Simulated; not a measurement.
# YSn3: single points about a listed cell, part 2 of 2

Aim: see how energy, forces, stress and gap of YSn3 answer to swapped elements, distortions that keep the symmetry, other functionals. Nothing is relaxed unless a step says so.

DFT PBE, scalar-relativistic, plane waves, PAW. Earlier steps stand in the parts before.

**6. One element swapped, cell strained: Sn → C**

The input, input.yaml:

```yaml
crystal:
  lattice:
    - [0.0, 3.1697168117, 3.1697168117]
    - [3.1697168117, 0.0, 3.1697168117]
    - [3.1697168117, 3.1697168117, 0.0]
  atoms:
    - { symbol: "Y", position: [0.0, 0.0, 0.0] }
    - { symbol: C, position: [0.5, 0.5, 0.5] }
    - { symbol: C, position: [0.25, 0.25, 0.25] }
    - { symbol: C, position: [0.75, 0.75, 0.75] }
basis:
  ecutwfc: 420
kpoints:
  mp_grid: { grid: [12, 12, 12] }
hamiltonian:
  xc: pbe
scf:
  occupations: { method: gaussian, width: 0.1 }
output:
  forces: true
  stress: true
  eigenvalues: true
```

Run with:

```bash
> dft run input.yaml --threads 1 --pin off --max-ram 1331MiB --backend cpu --events-out ev --progress --plain --runs-dir out
```

What it wrote (excerpt; [...] marks lines left out):

```text
Warning: RAYON_NUM_THREADS=1 ignored (pool sized by the plan → 1); use --threads N
[...]
Pseudopotentials: kind: paw
Pseudopotential: Y, paw, valence charge 11, recommended cutoff 420 eV (normal), Y.paw
Pseudopotential: C, paw, valence charge 4, recommended cutoff 420 eV (normal), C.paw
Functional definition: PBE
[...]
Crystal: 4 atoms, lattice volume = 63.693 Å³
Basis set: ecut = 420 eV, 1243 PW (Γ), exchange–correlation on 60×60×60 points (8 copies of the dense FFT grid, shifted against one another)
Bands: 16, of which v1, the nominal top of the filled ones, is band 12 counted from 1 (11 counted from 0)
Symmetry: 48 space group operations
Space group: Fm-3m (ITA 225), of the structure as read, at distance tolerance 4.0e-5 Å
k-points: 72 of 1728
[...]
SCF iter   1: F=—  HF=-4590.459476 eV  |F-HF|=—  |Δ(HF+E_count)|=         —  Δρ=1.08e-2  dr2=1.38e-1  ethr=1.77e-3  ⟨swp⟩=4.7  Hψ=4819  notcnv=0
[...]
SCF iter   6: F=-4590.445234 eV  HF=-4590.445234 eV  |F-HF|=3.09e-9  |Δ(HF+E_count)|=   4.10e-7  Δρ=4.33e-6  dr2=1.10e-8  ethr=4.35e-10  ⟨swp⟩=3.4  Hψ=4287  notcnv=0
[...]
SCF converged after 6 iterations
Free energy (F): -4590.445234 eV
[...]
E sigma→0 (E₀):  -4590.438216 eV
Entropy (-TS):   -0.014037 eV (-3.509 meV/atom)
Fermi energy:    6.805241 eV
[...]
--- Forces (eV/Å), atoms counted from 1 ---
  atom   1  Y     -0.00000000     0.00000000    -0.00000000
  atom   2  C      0.00000000    -0.00000000     0.00000000
  atom   3  C     -0.00000000     0.00000000     0.00000000
  atom   4  C     -0.00000000     0.00000000     0.00000000
[...]
--- Stress (GPa, compression-positive) ---
      -21.904716      -0.000000      -0.000000
       -0.000000     -21.904716      -0.000000
       -0.000000       0.000000     -21.904716
  P = ⅓ Tr σ = -21.9047 GPa (-219.047 kbar)
--- Band table (eV; the first three rows and the last of 72) ---
  k-point 0: bands = ["-35.5835", "-15.4876", "-15.4876", "-15.4876", "-4.6436", "-0.6341", "0.3919", "4.4644", "4.4644", "4.4644", "5.8556", "5.8556", "5.8556", "8.7969", "8.7969", "8.7969"]
[...]
```

Wall time 6.2 s (1 thread of an Arm CPU, shared host); peak memory 0.39 GiB.

**7. A distortion that keeps the symmetry**

What differs from the listed cell: strain xx, yy, zz, yz, xz, xy = -0.8, -0.8, -0.8, +0.0, +0.0, +0.0 %.

The input, input.yaml:

```yaml
crystal:
  lattice:
    - [0.0, 3.7893811226, 3.7893811226]
    - [3.7893811226, 0.0, 3.7893811226]
    - [3.7893811226, 3.7893811226, 0.0]
  atoms:
    - { symbol: "Y", position: [0.0, 0.0, 0.0] }
    - { symbol: Sn, position: [0.5, 0.5, 0.5] }
    - { symbol: Sn, position: [0.25, 0.25, 0.25] }
    - { symbol: Sn, position: [0.75, 0.75, 0.75] }
basis:
  ecutwfc: 420
kpoints:
  mp_grid: { grid: [10, 10, 10] }
hamiltonian:
  xc: pbe
scf:
  occupations: { method: gaussian, width: 0.1 }
output:
  forces: true
  stress: true
  eigenvalues: true
  write_density: true
  write_potential: true
  elf: true
  volumetric_format: npy
```

Run with:

```bash
> dft run input.yaml --threads 1 --pin off --max-ram 1331MiB --backend cpu --events-out ev --progress --plain --runs-dir out
```

What it wrote (excerpt; [...] marks lines left out):

```text
Warning: RAYON_NUM_THREADS=1 ignored (pool sized by the plan → 1); use --threads N
[...]
[... 4 set-up lines as earlier in the session ...]
[...]
Crystal: 4 atoms, lattice volume = 108.827 Å³
Basis set: ecut = 420 eV, 2109 PW (Γ), exchange–correlation on 72×72×72 points (8 copies of the dense FFT grid, shifted against one another)
Bands: 32, of which v1, the nominal top of the filled ones, is band 27 counted from 1 (26 counted from 0)
[... 2 set-up lines as earlier in the session ...]
k-points: 47 of 1000
[...]
SCF iter   1: F=—  HF=-21922.032331 eV  |F-HF|=—  |Δ(HF+E_count)|=         —  Δρ=2.85e-3  dr2=2.46e-2  ethr=1.77e-3  ⟨swp⟩=6.3  Hψ=6232  notcnv=0
[...]
SCF iter   6: F=-21922.027563 eV  HF=-21922.027563 eV  |F-HF|=1.06e-9  |Δ(HF+E_count)|=   1.31e-7  Δρ=3.58e-6  dr2=1.37e-8  ethr=1.89e-10  ⟨swp⟩=12.9  Hψ=10249  notcnv=0
[...]
SCF converged after 6 iterations
Free energy (F): -21922.027563 eV
[...]
E sigma→0 (E₀):  -21922.020087 eV
Entropy (-TS):   -0.014952 eV (-3.738 meV/atom)
Fermi energy:    11.250564 eV
[...]
--- Forces (eV/Å), atoms counted from 1 ---
  atom   1  Y     -0.00000000     0.00000000     0.00000000
  atom   2  Sn     0.00000000    -0.00000000    -0.00000000
  atom   3  Sn     0.00000000    -0.00000000     0.00000000
  atom   4  Sn     0.00000000    -0.00000000    -0.00000000
[...]
--- Stress (GPa, compression-positive) ---
        1.623605       0.000000       0.000000
        0.000000       1.623605      -0.000000
       -0.000000      -0.000000       1.623605
  P = ⅓ Tr σ = 1.6236 GPa (16.236 kbar)
--- Band table (eV; the first three rows and the last of 47) ---
[...]
```

Wall time 21 s (1 thread of an Arm CPU, shared host); peak memory 0.46 GiB.

The maps below are laid out on this run's own conventional cell (a, b, c = 7.579, 7.579, 7.579 Å).

Density in a lattice plane of the grid's cell (edges 7.58 and 7.58 Å, at 0.000 of the third edge), which holds Y and Sn.

Values in e/Å³, 12 rows by 12 columns:
```
 2.41  0.93  0.12  0.08  0.16  0.84  3.01  0.84  0.16  0.08  0.12  0.93
 0.16  0.12  0.10  0.10  0.11  0.16  0.23  0.16  0.11  0.10  0.10  0.12
 0.08  0.08  0.10  0.10  0.10  0.08  0.08  0.08  0.10  0.10  0.10  0.08
 0.23  0.16  0.11  0.10  0.10  0.12  0.16  0.12  0.10  0.10  0.11  0.16
 3.01  0.84  0.16  0.08  0.12  0.93  2.41  0.93  0.12  0.08  0.16  0.84
15.43  3.01  0.23  0.08  0.16  2.41  3.12  2.41  0.16  0.08  0.23  3.01
 3.01  0.84  0.16  0.08  0.12  0.93  2.41  0.93  0.12  0.08  0.16  0.84
 0.23  0.16  0.11  0.10  0.10  0.12  0.16  0.12  0.10  0.10  0.11  0.16
 0.08  0.08  0.10  0.10  0.10  0.08  0.08  0.08  0.10  0.10  0.10  0.08
 0.16  0.12  0.10  0.10  0.11  0.16  0.23  0.16  0.11  0.10  0.10  0.12
 2.41  0.93  0.12  0.08  0.16  0.84  3.01  0.84  0.16  0.08  0.12  0.93
 3.12  2.41  0.16  0.08  0.23  3.01 15.43  3.01  0.23  0.08  0.16  2.41
```
Columns run along the first of these edges and rows up along the second, over one cell in 12 and 12 even steps from the bottom left corner. Atoms in the plane (fractional): Y at (0.00, 0.00), Y at (0.50, 0.50), Sn at (0.00, 0.50), Sn at (0.50, 0.00).

ELF in the same plane.

Ten even steps from ' ' (0.01) to '@' (0.84):
```
%%@@@@++  ..::--====--      ----==--::..  ++@@@@
@@%%**::....::::------------------::::....::**%%
::::....::::::::----==========----::::::::....::
    ..::------::::::----------::::::------::..  
::::::::----------::::::::::::::----------::::::
------::::::------::..      ..::------::::::----
======----::::::::....::::::....::::::::----====
----------::::....::**%%@@%%**::....::::--------
    --====--::..  ++@@@@%%@@@@++  ..::--==----  
    ::====--::  ..**@@##==##@@**..  ::--====::  
    ----==--::..  ++@@@@%%@@@@++  ..::--====--  
----------::::....::**%%@@%%**::....::::--------
======----::::::::....::::::....::::::::----====
------::::::------::..      ..::------::::::----
::::::::----------::::::::::::::----------::::::
    ..::------::::::----------::::::------::..  
::::....::::::::----==========----::::::::....::
@@%%**::....::::------------------::::....::**%%
%%@@@@++  ..::--==----      --====--::..  ++@@@@
==##@@**..  ::--====::      ::====--::  ..**@@##
```
Columns run along the first of these edges and rows up along the second, over one cell in 24 and 20 even steps from the bottom left corner. Atoms in the plane (fractional): Y at (0.00, 0.00), Y at (0.50, 0.50), Sn at (0.00, 0.50), Sn at (0.50, 0.00).

Both are smooth fields of the valence electrons: close to the nuclei they are not physical.

The highest ELF values outside the cores: 0.51 on the Sn–Y line, 1.4 Å from Sn.

**8. Substitution of an element, cell strained: Sn → Si, first probe**

What differs from the listed cell: Si takes all sites of Sn, and lengths are scaled by 0.917 as a first guess of the size; strain xx, yy, zz, yz, xz, xy = -1.2, -1.2, -1.2, +0.0, +0.0, +0.0 %.

The input, input.yaml:

```yaml
crystal:
  lattice:
    - [0.0, 3.461360342, 3.461360342]
    - [3.461360342, 0.0, 3.461360342]
    - [3.461360342, 3.461360342, 0.0]
  atoms:
    - { symbol: "Y", position: [0.0, 0.0, 0.0] }
    - { symbol: Si, position: [0.5, 0.5, 0.5] }
    - { symbol: Si, position: [0.25, 0.25, 0.25] }
    - { symbol: Si, position: [0.75, 0.75, 0.75] }
basis:
  ecutwfc: 420
kpoints:
  mp_grid: { grid: [4, 4, 4] }
hamiltonian:
  xc: pbe
scf:
  occupations: { method: gaussian, width: 0.1 }
output:
  forces: true
  stress: true
  eigenvalues: true
```

Run with:

```bash
> dft run input.yaml --threads 1 --pin off --max-ram 1331MiB --backend cpu --events-out ev --progress --plain --runs-dir out
```

What it wrote (excerpt; [...] marks lines left out):

```text
Warning: RAYON_NUM_THREADS=1 ignored (pool sized by the plan → 1); use --threads N
[...]
[... 2 set-up lines as earlier in the session ...]
Pseudopotential: Si, paw, valence charge 4, recommended cutoff 420 eV (normal), Si.paw
[... 1 set-up line as earlier in the session ...]
[...]
Crystal: 4 atoms, lattice volume = 82.941 Å³
Basis set: ecut = 420 eV, 1639 PW (Γ), exchange–correlation on 72×72×72 points (8 copies of the dense FFT grid, shifted against one another)
Bands: 16, of which v1, the nominal top of the filled ones, is band 12 counted from 1 (11 counted from 0)
[... 1 set-up line as earlier in the session ...]
Space group: Fm-3m (ITA 225), of the structure as read, at distance tolerance 4.4e-5 Å
k-points: 8 of 64
[...]
SCF iter   1: F=—  HF=-5755.169191 eV  |F-HF|=—  |Δ(HF+E_count)|=         —  Δρ=2.10e-3  dr2=5.69e-3  ethr=1.77e-3  ⟨swp⟩=5.8  Hψ=721  notcnv=0
[...]
SCF iter   6: F=-5755.168051 eV  HF=-5755.168051 eV  |F-HF|=8.82e-9  |Δ(HF+E_count)|=   8.49e-7  Δρ=4.34e-6  dr2=8.25e-9  ethr=4.35e-10  ⟨swp⟩=6.0  Hψ=639  notcnv=0
[...]
SCF converged after 6 iterations
Free energy (F): -5755.168051 eV
[...]
E sigma→0 (E₀):  -5755.157289 eV
Entropy (-TS):   -0.021523 eV (-5.381 meV/atom)
Fermi energy:    8.715397 eV
[...]
--- Forces (eV/Å), atoms counted from 1 ---
  atom   1  Y     -0.00000000     0.00000000     0.00000000
  atom   2  Si    -0.00000000     0.00000000     0.00000000
  atom   3  Si     0.00000000     0.00000000    -0.00000000
  atom   4  Si     0.00000000     0.00000000    -0.00000000
[...]
--- Stress (GPa, compression-positive) ---
       -4.297396       0.000000       0.000000
        0.000000      -4.297396      -0.000000
        0.000000       0.000000      -4.297396
  P = ⅓ Tr σ = -4.2974 GPa (-42.974 kbar)
--- Band table (eV; the first three rows and the last of 8) ---
  k-point 0: bands = ["-33.8032", "-13.8378", "-13.8378", "-13.8378", "-1.9539", "4.0791", "5.7723", "5.9053", "5.9053", "5.9053", "7.5406", "7.5406", "7.5406", "9.4146", "9.4146", "11.3923"]
[...]
```

It took 1.9 s on 1 thread of an Arm CPU, shared host; peak memory 0.35 GiB.

**9. Summary of results**

This closing draws on all 2 parts.

```
step                                        case  energy (meV/atom)  pressure (GPa)  largest force (eV/Å)  gap on the mesh (eV)
                        listed cell, run earlier                  0             0.2                  0.00                  0.00
   2             a change within the space group               +9.6            -2.2                  0.00                  0.00
   3        a distortion that keeps the symmetry               -0.0            -0.2                  0.00                  0.00
   4            functional and cell changed: LDA                n/a             0.1                  0.00                  0.00
   6  one element swapped, cell strained: Sn → C                n/a           -21.9                  0.00                  0.00
   7        a distortion that keeps the symmetry               +3.9             1.6                  0.00                  0.00
```

Energies are counted from the listed cell, with the smearing taken to zero. Other atoms or functionals have another zero of energy (n/a). A gap of 0.00 means none on the mesh at this level.

In words: At the listed geometry the pressure is 0.2 GPa and the largest force 0.00 eV/Å: close to this functional's equilibrium. The lowest comparable point ties with the listed cell within 3 meV/atom. The costliest is step 2, at 10 meV/atom. The distorted cells of the listed formula and level show no gap on the mesh.
